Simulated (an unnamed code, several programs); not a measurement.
Ba2IBrF2 (P4mm) from a database of computed structures, relaxed with r2SCAN in the unnamed code (plane waves, PAW): the symmetry is P4mm (No. 99, tetragonal); conventional cell a = 4.570 Å, c = 7.995 Å, 27.83 Å³ an atom. Around Ba lie 4 F at 2.65 Å and 4 I at 3.59 Å; around Ba lie 4 F at 2.71 Å and 4 Br at 3.42 Å and 1 I at 3.65 Å; around I lie 5 Ba at 3.59–3.65 Å and 4 F at 3.69 Å; around Br lie 4 Ba at 3.42 Å and 4 F at 3.44 Å; around F lie 4 Ba at 2.65–2.71 Å and 2 Br at 3.44 Å and 2 I at 3.69 Å. The cell was then scaled with its shape and fractional coordinates held, which makes it stiffer than a relaxed compression. The values are computed, spin-unpolarised, and not measurements.

```tsv
V (Å³/atom)	E (meV/atom)
26.156	14.56
27.826	0.00
28.660	3.05
29.495	11.57
```

Q: Pass a cubic E = c₀ + c₁u + c₂u² + c₃u³, with u = V − 28.034 Å³, through these points.

A: c₀ = 0.19, c₁ = +1.871, c₂ = 4.496, c₃ = -0.3055 (meV and Å³).

Q: Where is the minimum, and what bulk modulus follows?

A: dE/du = 0 at u = -0.204, so V₀ = 27.83 Å³. B = V₀ d²E/dV² = 27.83 × (2c₂ + 6c₃u) = 27.83 × 9.366 = 261 meV/Å³, and 1 meV/Å³ is 0.16022 GPa: 42 GPa. A third-order Birch-Murnaghan fit to all five points gives 27.83 Å³ and 41 GPa.

Q: Predict the energy and the pressure at the withheld volume, 26.991 Å³.

A: With u = -1.043: E ≈ 3.48 meV and P = −dE/dV ≈ +1.36 GPa. The run gives 3.43 meV and, from its stress, +1.35 GPa.

Time and hardware: 5 of the runs behind this (r2SCAN single point; inputs of 6 atoms) needed 18 s of wall time each, on 2 threads of Arm Neoverse V1. Launch command: `dft run input.yaml --threads 2 --pin off --max-ram 3686MiB --backend cpu --events-out ev --progress --plain --runs-dir out`. The hosts were shared, so the times are rough. The unnamed code was a development build.
